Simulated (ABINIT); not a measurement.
The system is ZrS.

```
Zr S
1.0
     0.00000    2.62500    2.62500
     2.62500    0.00000    2.62500
     2.62500    2.62500    0.00000
Zr S
1 1
Direct
  0.00000 0.00000 0.00000
  0.50000 0.50000 0.50000
```

```yaml
Program: ABINIT 10.8.3 (patched build)
Task: relaxation of cell and atoms
Functional: LDA
Potentials_or_basis: PseudoDojo NC SR LDA v0.4.1 standard
Cutoff: 952 eV
k_mesh: 7 × 7 × 7
Occupations: fermi-dirac, width 0.05 eV
Spin: no spin polarisation
```

At the start: pressure -8.9 GPa; volume 18.09 Å³/atom.

**Question.** Where does the relaxation end?

**Answer.** Over 5 steps the energy falls by 34.1 meV/atom and the volume is 16.93 Å³/atom (-6.4 %); space group Fm-3m (No. 225, to 0.05 Å).

Step by step:
```csv
step,energy change (eV),largest force (eV/Å),pressure (GPa),volume (Å³)
1,0.0000,0.0000,-8.90,36.18
2,-0.0443,0.0000,-5.54,35.20
3,-0.0679,0.0000,0.61,33.74
4,-0.0682,0.0000,-0.03,33.87
5,-0.0682,0.0000,0.00,33.87
```

Final structure:
```
Zr S
1.0
     0.00000    2.56789    2.56789
     2.56789    0.00000    2.56789
     2.56789    2.56789    0.00000
Zr S
1 1
Direct
  0.00000 0.00000 0.00000
  0.50000 0.50000 0.50000
```

The LDA cell relaxation behind this (2 atoms in its input) took 2.7 min of wall time on one thread of Intel Xeon Platinum 8259CL (Skylake/Cascade Lake). Command: `abinit run.abi > log 2>&1`. The host was shared, so the time is rough.
